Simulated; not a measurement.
# InGa3N4: interstitial O, part 2 of 4

What does interstitial O do to the electrons of InGa3N4? The defect is relaxed in a supercell and its densities are compared with the perfect crystal's.

DFT PBE, scalar-relativistic, plane waves, PAW. Earlier steps stand in the parts before.

### Step 3. Relaxing the defect cell


File input.yaml:

```yaml
crystal:
  lattice:
    - [6.611212, 0.0, 0.0]
    - [-3.305606, 5.725478, 0.0]
    - [0.0, 0.0, 10.825164]
  atoms:
    - { symbol: In, position: [0.01786637, 0.013889216, 1.0020411631], spin: 0.5 }
    - { symbol: In, position: [0.0081924096, 0.5084010424, 1.0014867817] }
    - { symbol: In, position: [0.4969843791, -0.0102369445, 0.9999106723], spin: 0.5 }
    - { symbol: In, position: [0.5, 0.5, 0.998534] }
    - { symbol: Ga, position: [0.333333, 0.166667, 0.259491] }
    - { symbol: Ga, position: [0.333333, 0.666667, 0.259491] }
    - { symbol: Ga, position: [0.833333, 0.166667, 0.259491] }
    - { symbol: Ga, position: [0.833333, 0.666667, 0.259491] }
    - { symbol: Ga, position: [0.3253846705, 0.1620259319, 0.7361487624] }
    - { symbol: Ga, position: [0.323287211, 0.658577327, 0.7403038791] }
    - { symbol: Ga, position: [0.833333, 0.166667, 0.738009] }
    - { symbol: Ga, position: [0.83429689, 0.6710711974, 0.7373711292] }
    - { symbol: Ga, position: [0.0, 0.0, 0.498224] }
    - { symbol: Ga, position: [0.0, 0.5, 0.498224] }
    - { symbol: Ga, position: [0.5, 0.0, 0.498224] }
    - { symbol: Ga, position: [0.5, 0.5, 0.498224] }
    - { symbol: "N", position: [0.3344176162, 0.1701767127, 0.0807231672], spin: 0.5 }
    - { symbol: "N", position: [0.3264950012, 0.6607594388, 0.085007045] }
    - { symbol: "N", position: [0.833333, 0.166667, 0.079963] }
    - { symbol: "N", position: [0.8277033675, 0.659239648, 0.0810876222] }
    - { symbol: "N", position: [0.333333, 0.166667, 0.555965] }
    - { symbol: "N", position: [0.333333, 0.666667, 0.555965] }
    - { symbol: "N", position: [0.833333, 0.166667, 0.555965] }
    - { symbol: "N", position: [0.833333, 0.666667, 0.555965] }
    - { symbol: "N", position: [0.0, 0.0, 0.316436] }
    - { symbol: "N", position: [0.0, 0.5, 0.316436] }
    - { symbol: "N", position: [0.5, 0.0, 0.316436] }
    - { symbol: "N", position: [0.5, 0.5, 0.316436] }
    - { symbol: "N", position: [0.0003440035, -0.0037676511, 0.7953772433] }
    - { symbol: "N", position: [-0.0025353449, 0.5017441934, 0.7961091162] }
    - { symbol: "N", position: [0.501342846, -0.0053649976, 0.7989548889] }
    - { symbol: "N", position: [0.5, 0.5, 0.795179] }
    - { symbol: O, position: [0.2458688805, -0.0014053369, 0.9177534748], spin: 0.5 }
magnetization:
  spin_polarized: true
basis:
  ecutwfc: 420
  fft_grid_basis: typed
kpoints:
  mp_grid: { grid: [3, 3, 1] }
hamiltonian:
  xc: pbe
  pseudopotentials: { kind: paw }
scf:
  occupations: { method: gaussian, width: 0.05 }
output:
  forces: true
  stress: false
  eigenvalues: false
  bader: false
  write_density: false
  volumetric_format: npy
  populations: true
relax:
  adjacent_minimum: "off"
  max_steps: 30
  f_tol: 0.05
```

On the command line:

```bash
$ dft run input.yaml --threads 4 --pin off --max-ram 10240MiB --backend cpu --events-out ev --progress --plain --runs-dir out
```

The log of the run:

```text
settings of this run that can trade accuracy for cost: output.eigenvalues: false. Do not mix this run's numbers with those of runs without the same settings; the input reference describes each key
Warning: RAYON_NUM_THREADS=4 ignored (pool sized by the plan → 4); use --threads N
Engine: dft, aarch64-unknown-linux-gnu
Pseudopotentials: kind: paw
Pseudopotential: In, paw, valence charge 13, recommended cutoff 420 eV (normal), In.paw
Pseudopotential: Ga, paw, valence charge 13, recommended cutoff 420 eV (normal), Ga.paw
Pseudopotential: N, paw, valence charge 5, recommended cutoff 420 eV (normal), N.paw
Pseudopotential: O, paw, valence charge 6, recommended cutoff 420 eV (normal), O.paw
Functional definition: PBE
  parameter kappa = 0.804
  parameter beta = 0.06672455060314922
  exchange = pbe_x(kappa = kappa, mu = beta*pi^2/3)
  correlation = pbe_c(beta = beta)
Crystal: 33 atoms, lattice volume = 409.758 Å³
Basis set: ecut = 420 eV, 8005 PW (Γ), exchange–correlation on 90×90×150 points (8 copies of the dense FFT grid, shifted against one another)
Bands: 181, of which v1, the nominal top of the filled ones, is band 147 counted from 1 (146 counted from 0)
Symmetry: 1 space group operations
Space group: P1 (ITA 1), of the structure as read, at distance tolerance 7.4e-5 Å
Magnetic group: BNS 1.1 (UNI 1), of the structure as read, at distance tolerance 7.4e-5 Å
k-points: 5 of 9 (time reversal used)
Non-local potential: In, projectors of the file, l = 0: 2, l = 1: 2, l = 2: 2, l = 3: 2
Non-local potential: Ga, projectors of the file, l = 0: 2, l = 1: 2, l = 2: 3, l = 3: 1
Non-local potential: N, projectors of the file, l = 0: 2, l = 1: 2, l = 2: 1
Non-local potential: O, projectors of the file, l = 0: 2, l = 1: 2, l = 2: 1
PAW form: soft (Blöchl's): semilocal exchange-correlation on the pseudo side does not see the compensation charge
PAW one-centre angular grid: In, 590 points (default); XC on 64 Gauss nodes
PAW one-centre angular grid: Ga, 590 points (default); XC on 64 Gauss nodes
PAW one-centre angular grid: N, 110 points (default); XC on 64 Gauss nodes
PAW one-centre angular grid: O, 110 points (default); XC on 64 Gauss nodes
Initial density: superposition of atomic densities (chi_scale 0.1, normalization cell, long waves kept (reshape's long-wave potential 0.29 eV rms))
Starting moments: Σ|m| = 2 μB on 4 of 33 sites
Initial wavefunctions: pseudopotential atomic-orbital guess
Functional: x = pbe(κ = 0.804, μ = 0.2195149727645171), c = pbe(β = 0.06672455060314922)
SCF iter   1: F=—  HF=-74511.082964 eV  |F-HF|=—  |Δ(HF+E_count)|=         —  Δρ=5.43e-2 (↑5.33e-2 ↓5.43e-2)  dr2=5.49e1  dr2_m=3.94e-1  M=0.532 μB ∫|m|=0.661 μB  β_m=0.30  ethr=3.10e-3  ⟨swp⟩=6.0  Hψ=6329  notcnv=0
preconditioner: auto → Resta (q_TF=auto, 2.581 Å⁻¹)  ε∞=4.8  [insulator: Δε(μ)=0.059 eV  Ē_g=16.126 eV  σ=0.050 eV  W_gap=0.59  n_scr=134 (ndim 8)  ℏωp=31.5 eV  f_vac=0.000  D(μ)=4.86/eV (n_scr^D=22)  ε∞_Penn≈4.8]
spin=Collinear: Resta preconditioning applied to the charge; magnetization (m = ρ↑ − ρ↓) channel mixes plain (no charge-response kernel on spin).
SCF iter   2: F=—  HF=-74501.590909 eV  |F-HF|=—  |Δ(HF+E_count)|=    9.49e0  Δρ=2.91e-2 (↑2.76e-2 ↓2.91e-2)  dr2=1.14e1  dr2_m=2.09e-1  M=0.919 μB ∫|m|=0.965 μB  β_m=0.30  ethr=3.10e-3  ⟨swp⟩=3.0  Hψ=3649  notcnv=0  defer=279
preconditioner: auto → Kerker (q_TF=auto, 2.581 Å⁻¹)  [metal: Δε(μ)=0.013 eV  Ē_g=16.111 eV  σ=0.050 eV  W_gap=0.14  n_scr=134 (ndim 8)  ℏωp=31.5 eV  f_vac=0.000  D(μ)=14.66/eV (n_scr^D=110)]
spin=Collinear: Kerker preconditioning applied to the charge; magnetization (m = ρ↑ − ρ↓) channel mixes plain (no charge-response kernel on spin).
SCF iter   3: F=—  HF=-74499.449364 eV  |F-HF|=—  |Δ(HF+E_count)|=    2.14e0  Δρ=1.71e-2 (↑1.70e-2 ↓1.71e-2)  dr2=2.91e0  dr2_m=1.34e-1  M=1.228 μB ∫|m|=1.263 μB  β_m=0.30  ethr=3.10e-3  ⟨swp⟩=2.2  Hψ=2197  notcnv=0  defer=277
SCF iter   4: F=—  HF=-74498.975039 eV  |F-HF|=—  |Δ(HF+E_count)|=   4.74e-1  Δρ=9.71e-3 (↑8.81e-3 ↓9.71e-3)  dr2=6.54e-1  dr2_m=9.14e-2  M=1.413 μB ∫|m|=1.450 μB  β_m=0.30  ethr=9.90e-4  ⟨swp⟩=2.1  Hψ=3067  notcnv=0  defer=277
SCF iter   5: F=—  HF=-74498.944073 eV  |F-HF|=—  |Δ(HF+E_count)|=   3.10e-2  Δρ=5.74e-3 (↑5.41e-3 ↓5.74e-3)  dr2=9.27e-2  dr2_m=8.91e-2  M=1.662 μB ∫|m|=1.703 μB  β_m=0.30  ethr=2.23e-4  ⟨swp⟩=3.0  Hψ=2938  notcnv=0  defer=277
SCF iter   6: F=—  HF=-74498.993360 eV  |F-HF|=—  |Δ(HF+E_count)|=   4.93e-2  Δρ=5.54e-3 (↑5.54e-3 ↓5.18e-3)  dr2=4.62e-2  dr2_m=9.31e-2  M=1.888 μB ∫|m|=1.937 μB  β_m=0.30  ethr=3.15e-5  ⟨swp⟩=1.6  Hψ=2388  notcnv=0  defer=277
SCF iter   7: F=—  HF=-74499.038458 eV  |F-HF|=—  |Δ(HF+E_count)|=   4.51e-2  Δρ=4.60e-3 (↑4.60e-3 ↓4.27e-3)  dr2=8.81e-3  dr2_m=7.22e-2  M=1.981 μB ∫|m|=2.042 μB  β_m=0.30  ethr=1.57e-5  ⟨swp⟩=2.2  Hψ=3370  notcnv=0  defer=275
SCF iter   8: F=—  HF=-74499.059962 eV  |F-HF|=—  |Δ(HF+E_count)|=   2.15e-2  Δρ=3.58e-3 (↑3.45e-3 ↓3.58e-3)  dr2=3.49e-3  dr2_m=4.59e-2  M=1.998 μB ∫|m|=2.076 μB  β_m=0.30  ethr=3.00e-6  ⟨swp⟩=2.0  Hψ=3039  notcnv=0  defer=275
SCF iter   9: F=—  HF=-74499.073187 eV  |F-HF|=—  |Δ(HF+E_count)|=   1.32e-2  Δρ=2.76e-3 (↑2.62e-3 ↓2.76e-3)  dr2=2.12e-3  dr2_m=2.70e-2  M=2.000 μB ∫|m|=2.092 μB  β_m=0.30  ethr=1.19e-6  ⟨swp⟩=2.0  Hψ=3007  notcnv=0  defer=275
SCF iter  10: F=—  HF=-74499.080390 eV  |F-HF|=—  |Δ(HF+E_count)|=   7.20e-3  Δρ=2.08e-3 (↑2.08e-3 ↓2.01e-3)  dr2=8.27e-4  dr2_m=1.57e-2  M=2.000 μB ∫|m|=2.105 μB  β_m=0.30  ethr=7.21e-7  ⟨swp⟩=2.0  Hψ=3032  notcnv=0  defer=275
Mixer restart at iter 10: flushing history
spin-set hold released at iteration 10 (site moments contracting): the magnetisation degrees of freedom join the quasi-Newton model from the next iteration; the mixer history was flushed
SCF iter  11: F=—  HF=-74499.084396 eV  |F-HF|=—  |Δ(HF+E_count)|=   4.01e-3  Δρ=1.60e-3 (↑1.57e-3 ↓1.60e-3)  dr2=8.26e-4  dr2_m=9.40e-3  M=2.000 μB ∫|m|=2.115 μB  β_m=0.65  ethr=2.81e-7  ⟨swp⟩=2.0  Hψ=3179  notcnv=0  defer=275
preconditioner: auto → Resta (q_TF=auto, 2.581 Å⁻¹)  ε∞=4.9  [insulator: Δε(μ)=0.307 eV  Ē_g=15.906 eV  σ=0.050 eV  W_gap=1.00  n_scr=134 (ndim 8)  ℏωp=31.5 eV  f_vac=0.012  D(μ)=0.00/eV (n_scr^D=0)  ε∞_Penn≈4.9]
spin=Collinear: Resta preconditioning applied to the charge; magnetization (m = ρ↑ − ρ↓) channel mixes plain (no charge-response kernel on spin).
SCF iter  12: F=—  HF=-74499.090250 eV  |F-HF|=—  |Δ(HF+E_count)|=   5.85e-3  Δρ=3.43e-4 (↑2.71e-4 ↓3.43e-4)  dr2=1.59e-3  dr2_m=4.90e-5  M=2.000 μB ∫|m|=2.152 μB  β_m=0.53  ethr=2.81e-7  ⟨swp⟩=3.0  Hψ=3978  notcnv=0  defer=275
SCF iter  13: F=—  HF=-74499.090023 eV  |F-HF|=—  |Δ(HF+E_count)|=   2.27e-4  Δρ=7.98e-5 (↑7.98e-5 ↓7.19e-5)  dr2=8.67e-5  dr2_m=1.53e-5  M=2.000 μB ∫|m|=2.154 μB  β_m=0.69  ethr=2.81e-7  ⟨swp⟩=2.0  Hψ=3225  notcnv=0  defer=275
SCF iter  14: F=-74499.090017 eV  HF=-74499.090024 eV  |F-HF|=6.34e-6  |Δ(HF+E_count)|=   5.13e-7  Δρ=2.93e-5 (↑2.93e-5 ↓2.83e-5)  dr2=1.20e-5  dr2_m=1.38e-6  M=2.000 μB ∫|m|=2.155 μB  ethr=2.13e-8  ⟨swp⟩=3.0  Hψ=4790  notcnv=0
SCF 1 converged in 14 iterations: F = -74499.090017 eV  dr2 = 1.20e-5
relax step   1: F+E_penalty+E_count = -74499.09001718 eV  Δ(F+E_penalty+E_count) = +0.000e0 eV  max|allowed force component| = 7.940e0 eV/Å  Δτ_max = 0.0000 Å  (14 SCF iters, dr2 threshold 6.25e-5 eV, accepted)
[... from here on, the SCF cycles and remarks between the steps are left out, and one step in 2 is shown ...]
relax step   2: F+E_penalty+E_count = -74501.13855951 eV  Δ(F+E_penalty+E_count) = -2.049e0 eV  max|allowed force component| = 1.754e0 eV/Å  Δτ_max = 0.1605 Å  (8 SCF iters, dr2 threshold 1.00e-4 eV, accepted)
relax step   4: F+E_penalty+E_count = -74501.65460374 eV  Δ(F+E_penalty+E_count) = -1.166e-1 eV  max|allowed force component| = 2.105e-1 eV/Å  Δτ_max = 0.2000 Å  (11 SCF iters, dr2 threshold 1.63e-5 eV, accepted)
relax step   6: F+E_penalty+E_count = -74501.71836911 eV  Δ(F+E_penalty+E_count) = -3.913e-2 eV  max|allowed force component| = 4.427e-1 eV/Å  Δτ_max = 0.0805 Å  (18 SCF iters, dr2 threshold 8.94e-6 eV, accepted)
relax step   8: F+E_penalty+E_count = -74501.92483487 eV  Δ(F+E_penalty+E_count) = -1.422e-1 eV  max|allowed force component| = 1.211e0 eV/Å  Δτ_max = 0.0755 Å  (14 SCF iters, dr2 threshold 1.00e-4 eV, accepted)
relax step  10: F+E_penalty+E_count = -74502.88539758 eV  Δ(F+E_penalty+E_count) = -3.780e-1 eV  max|allowed force component| = 1.667e0 eV/Å  Δτ_max = 0.1921 Å  (7 SCF iters, dr2 threshold 1.00e-4 eV, accepted)
relax step  12: F+E_penalty+E_count = -74503.29336960 eV  Δ(F+E_penalty+E_count) = -7.372e-2 eV  max|allowed force component| = 4.909e-1 eV/Å  Δτ_max = 0.2000 Å  (7 SCF iters, dr2 threshold 2.90e-5 eV, accepted)
relax step  14: F+E_penalty+E_count = -74503.37156933 eV  Δ(F+E_penalty+E_count) = -4.918e-2 eV  max|allowed force component| = 1.843e-1 eV/Å  Δτ_max = 0.2000 Å  (7 SCF iters, dr2 threshold 5.46e-5 eV, accepted)
relax step  16: F+E_penalty+E_count = -74503.39943434 eV  Δ(F+E_penalty+E_count) = -1.503e-2 eV  max|allowed force component| = 4.506e-2 eV/Å  Δτ_max = 0.0701 Å  (5 SCF iters, dr2 threshold 4.82e-5 eV, accepted)
relax step  17: F+E_penalty+E_count = -74503.39944588 eV  Δ(F+E_penalty+E_count) = -1.154e-5 eV  max|allowed force component| = 4.589e-2 eV/Å  Δτ_max = 0.0000 Å  (5 SCF iters, accepted)
SCF converged after 5 iterations
Magnetization: 0.0000 μB (147.0000 up, 147.0000 down)
Absolute magnetization: 0.0000 μB (∫|ρ↑−ρ↓|, with the PAW one-centre terms)
Spin contamination: 0.0000 ħ² per cell (⟨S²⟩ above its minimum at these occupations)
Per-site moments (μB) at R_I (Å): [(-6.336355316211941e-10, 0.8433754165470225), (-3.2776884455293945e-10, 0.8667122871255223), (8.319210816010934e-9, 0.8666424496199953), (-6.620734948381587e-9, 0.8664373274937004), (-4.586706695729131e-9, 0.7837172609039271), (1.54490124210776e-9, 0.8040891808619722), (1.2075249755071122e-10, 0.8025815585526712), (9.320058051413544e-10, 0.8024743037589249), (1.9161249691261542e-8, 0.8118209376152457), (-8.883772257962468e-10, 0.8068398282579727), (1.9274727352800798e-8, 0.8061157743601138), (5.072754934413638e-9, 0.8062815405325615), (-1.2128787321382197e-9, 0.8203886339827908), (6.461590676898758e-10, 0.8040304569159388), (2.008134983027027e-9, 0.7999228402614164), (-4.888960386617562e-10, 0.7996826400972953), (4.8155872238226485e-8, 0.7837172609039271), (2.3810099236139057e-9, 0.8040891808619722), (-1.2675265665789474e-8, 0.8025815585526712), (2.0243328899168183e-8, 0.8024743037589249), (3.590980103029974e-8, 0.8118209376152457), (7.860103886550828e-9, 0.8068398282579727), (-1.4795131052115887e-8, 0.8077437099983708), (-8.196314806643626e-9, 0.8076302624116354), (-1.0552988318385045e-8, 0.8203886339827908), (-3.4419173702526922e-9, 0.8040304569159388), (-5.718550777436775e-9, 0.7999228402614164), (1.1304211663489655e-8, 0.7996826400972953), (-3.647852390814937e-7, 0.6116287038043968), (3.1844092220302457e-8, 0.8239350981749023), (-6.295382530867404e-9, 0.8144064916984174), (1.7804394383870513e-8, 0.8140575375022894), (-2.524150767475428e-7, 0.6116287038043968)]
Free energy (F): -74503.399446 eV
Harris-Foulkes:  -74503.399446 eV  (|F-HF|=8.93e-9)
Internal energy: -74503.399446 eV  (E = F + TS)
E sigma→0 (E₀):  -74503.399446 eV
Fermi energy:    10.110494 eV
--- Per-component energies (eV) ---
  E_band       = -131.622844
  E_kinetic    = 4629.818921
  E_local      = -29629.905381  (includes V_loc(G=0)·N_el)
  E_nonlocal   = 7404.749548
  E_hartree    = 13231.170012
  E_xc         = -2712.582742
  E_vxc        = -2396.654351  (∫ρ·V_xc dr)
  E_paw        = -42747.984235  (= ΣΔE_a)
  E_vpaw       = -6601.971776  (= ΣTr[D̂ρ^β])
  E_aug_tail   = 0.002867  (compensation charges beyond the density's cutoff)
  E_ewald      = -24678.668436
  E_smearing   = -0.000000  (= −TS)
  E_closure    = -0.000000  (closes the sum)
  Σ components = -74503.399446   (vs F -74503.399446, Δ=0.00e0)
--- Forces (eV/Å), atoms counted from 1 ---
  atom   1  In     0.02499913     0.01185862     0.01041631
  atom   2  In    -0.01091501     0.00053243     0.04588662
  atom   3  In     0.01158191     0.01322142     0.04547783
  atom   4  In     0.00854835    -0.00000465     0.03282018
  atom   5  Ga    -0.00794842    -0.01477992    -0.02624730
  atom   6  Ga    -0.00349099    -0.00239911    -0.00222864
  atom   7  Ga     0.00368115    -0.00036672    -0.01378045
  atom   8  Ga     0.00794826     0.00020465    -0.00609355
  atom   9  Ga    -0.03386435    -0.03867546     0.01582622
  atom  10  Ga     0.02039040    -0.00122060    -0.02494959
  atom  11  Ga     0.02309907    -0.02641056    -0.03723142
  atom  12  Ga     0.00582591     0.04179545    -0.04267040
  atom  13  Ga    -0.00214224    -0.01136019    -0.01343750
  atom  14  Ga    -0.01396104     0.00262955    -0.01440680
  atom  15  Ga     0.00618376     0.00875504    -0.01592569
  atom  16  Ga     0.00816815    -0.00181631    -0.00497044
  atom  17  N     -0.00637266    -0.00984544     0.00983865
  atom  18  N      0.00142777    -0.00152990    -0.01436710
  atom  19  N     -0.01672555     0.00219276    -0.01263559
  atom  20  N      0.00529155    -0.01057930     0.01334026
  atom  21  N      0.01225172     0.00647770     0.01164033
  atom  22  N     -0.00439988     0.00219776     0.01418771
  atom  23  N     -0.02205907     0.01156734     0.00108995
  atom  24  N      0.01105183    -0.01294491     0.00472058
  atom  25  N      0.00243291     0.00173968     0.02460510
  atom  26  N      0.00810954     0.00834555     0.00553775
  atom  27  N     -0.01034318    -0.00869530     0.00222564
  atom  28  N     -0.00173274     0.00512208     0.00595443
  atom  29  N      0.02183420    -0.01091784     0.02323212
  atom  30  N     -0.01875086     0.01981569     0.00629783
  atom  31  N     -0.02055359     0.01105357    -0.01453159
  atom  32  N     -0.03595475    -0.02877962     0.00386332
  atom  33  O      0.02639578     0.03282631    -0.03351143
  max |Σ_I F_I| component: 2.66e-5 eV/Å
--- Relaxed structure (17 steps of the walk, 17 accepted, 0 SCFs on fresh bases) ---
  F+E_penalty+E_count = -74503.39944588 eV   max|allowed force component| = 4.589e-2 eV/Å
  atoms:
    - { symbol: In, position: [-0.004809015527591402, -0.005753508902582476, 1.0570460628130574] }
    - { symbol: In, position: [-0.000556924329116526, 0.4960772719346965, 0.9968468565474194] }
    - { symbol: In, position: [0.49214944569904184, -0.0024834945324085037, 0.9962486936143095] }
    - { symbol: In, position: [0.4925084696355727, 0.4874290345395544, 0.9964323014517046] }
    - { symbol: Ga, position: [0.3463523961820457, 0.16930966173087364, 0.2700948799340645] }
    - { symbol: Ga, position: [0.3363556263816526, 0.6643786880051046, 0.25777689869480963] }
    - { symbol: Ga, position: [0.8299303345266763, 0.1686910586312384, 0.266259172912799] }
    - { symbol: Ga, position: [0.8298478676174634, 0.6534660403321624, 0.2660705928154153] }
    - { symbol: Ga, position: [0.35618370054305776, 0.17410190295230035, 0.7327654742327304] }
    - { symbol: Ga, position: [0.34205786217277157, 0.6669490489546531, 0.7391570180836398] }
    - { symbol: Ga, position: [0.8362943948736304, 0.16969154183951893, 0.7335085543704314] }
    - { symbol: Ga, position: [0.8360383249798671, 0.6576364353524038, 0.733274729568426] }
    - { symbol: Ga, position: [0.008077698499606377, -0.0001682526728039947, 0.49966972482839334] }
    - { symbol: Ga, position: [0.008248825893579587, 0.4997914972604121, 0.49946645358720043] }
    - { symbol: Ga, position: [0.5061002387421352, -0.004301525600852175, 0.5000512845691132] }
    - { symbol: Ga, position: [0.5060534861956074, 0.5020886644422434, 0.4998328076760956] }
    - { symbol: N, position: [0.3503427628030505, 0.1715077848551165, 0.09459797416989998] }
    - { symbol: N, position: [0.33387546406930557, 0.6632484522263526, 0.07770985791979265] }
    - { symbol: N, position: [0.8195617999636549, 0.171292215734997, 0.08667158036872491] }
    - { symbol: N, position: [0.8198372265423696, 0.6413605060210553, 0.08649076510824034] }
    - { symbol: N, position: [0.34562109226409465, 0.1686852813407223, 0.5510480281303948] }
    - { symbol: N, position: [0.3387255874434553, 0.6651434441558788, 0.558477808725987] }
    - { symbol: N, position: [0.8393207235646682, 0.16654310348941406, 0.5526477970343623] }
    - { symbol: N, position: [0.8390117366398422, 0.6639435983259734, 0.5524406902433496] }
    - { symbol: N, position: [0.0017316786407638202, -0.0030857724818392144, 0.31597843933438163] }
    - { symbol: N, position: [0.0063571991279785245, 0.49926553631563436, 0.3194107354652287] }
    - { symbol: N, position: [0.5014846778072443, -0.007670593485760107, 0.32093029183621974] }
    - { symbol: N, position: [0.5012697175451737, 0.5012761389488835, 0.32076827169305094] }
    - { symbol: N, position: [-0.0011606708619761328, -0.005059144877906314, 0.7608961504604649] }
    - { symbol: N, position: [0.006582808262111689, 0.49870737457248726, 0.794758257016039] }
    - { symbol: N, position: [0.5108641902964399, 0.0004006872683072746, 0.7936864825427877] }
    - { symbol: N, position: [0.5109564226835979, 0.5019966701146631, 0.793728268764467] }
    - { symbol: O, position: [0.12776315132222676, 0.057320430709507854, 0.8796810408870019] }
--- Löwdin populations: 33 sites ---
  site symbol       q [e]    m [muB]
     0     In     12.0057     0.0000
     1     In     12.0715     0.0000
     2     In     12.0634     0.0000
     3     In     12.0639     0.0000
     4     Ga     12.2360    -0.0000
     5     Ga     12.2203     0.0000
     6     Ga     12.2361    -0.0000
     7     Ga     12.2359     0.0000
     8     Ga     12.1908     0.0000
     9     Ga     12.2543    -0.0000
    10     Ga     12.2542     0.0000
    11     Ga     12.2530     0.0000
    12     Ga     12.2324    -0.0000
    13     Ga     12.2371     0.0000
    14     Ga     12.2378     0.0000
    15     Ga     12.2379    -0.0000
    16      N      5.8460     0.0000
    17      N      5.8321     0.0000
    18      N      5.8454    -0.0000
    19      N      5.8460     0.0000
    20      N      5.7295     0.0000
    21      N      5.7232     0.0000
    22      N      5.7282    -0.0000
    23      N      5.7283    -0.0000
    24      N      5.7301    -0.0000
    25      N      5.7228    -0.0000
    26      N      5.7252    -0.0000
    27      N      5.7254     0.0000
    28      N      5.4243    -0.0000
    29      N      5.7327     0.0000
    30      N      5.7377    -0.0000
    31      N      5.7377     0.0000
    32      O      6.4861    -0.0000
  spilling = 0.002276 (of n_electrons = 294.000000)
settings of this run that can trade accuracy for cost: output.eigenvalues: false. Do not mix this run's numbers with those of runs without the same settings; the input reference describes each key
```

Wall time 7.2 min (4 threads of Arm Neoverse V2, shared host); peak memory 1.9 GiB.

```
step  energy from step 1 (eV)  largest force component (eV/Å)
   1                    0.000                           7.940
   2                   -2.049                           1.754
   3                   -2.448                           0.511
   4                   -2.565                           0.211
   5                   -2.589                           0.229
   6                   -2.628                           0.443
   7                   -2.693                           0.643
   8                   -2.835                           1.211
   9                   -3.417                           2.227
  10                   -3.795                           1.667
  11                   -4.130                           0.533
  12                   -4.203                           0.491
  13                   -4.232                           0.339
  14                   -4.282                           0.184
  15                   -4.294                           0.404
  16                   -4.309                           0.045
  17                   -4.309                           0.046
```

(Continued in part 3 of 4.)
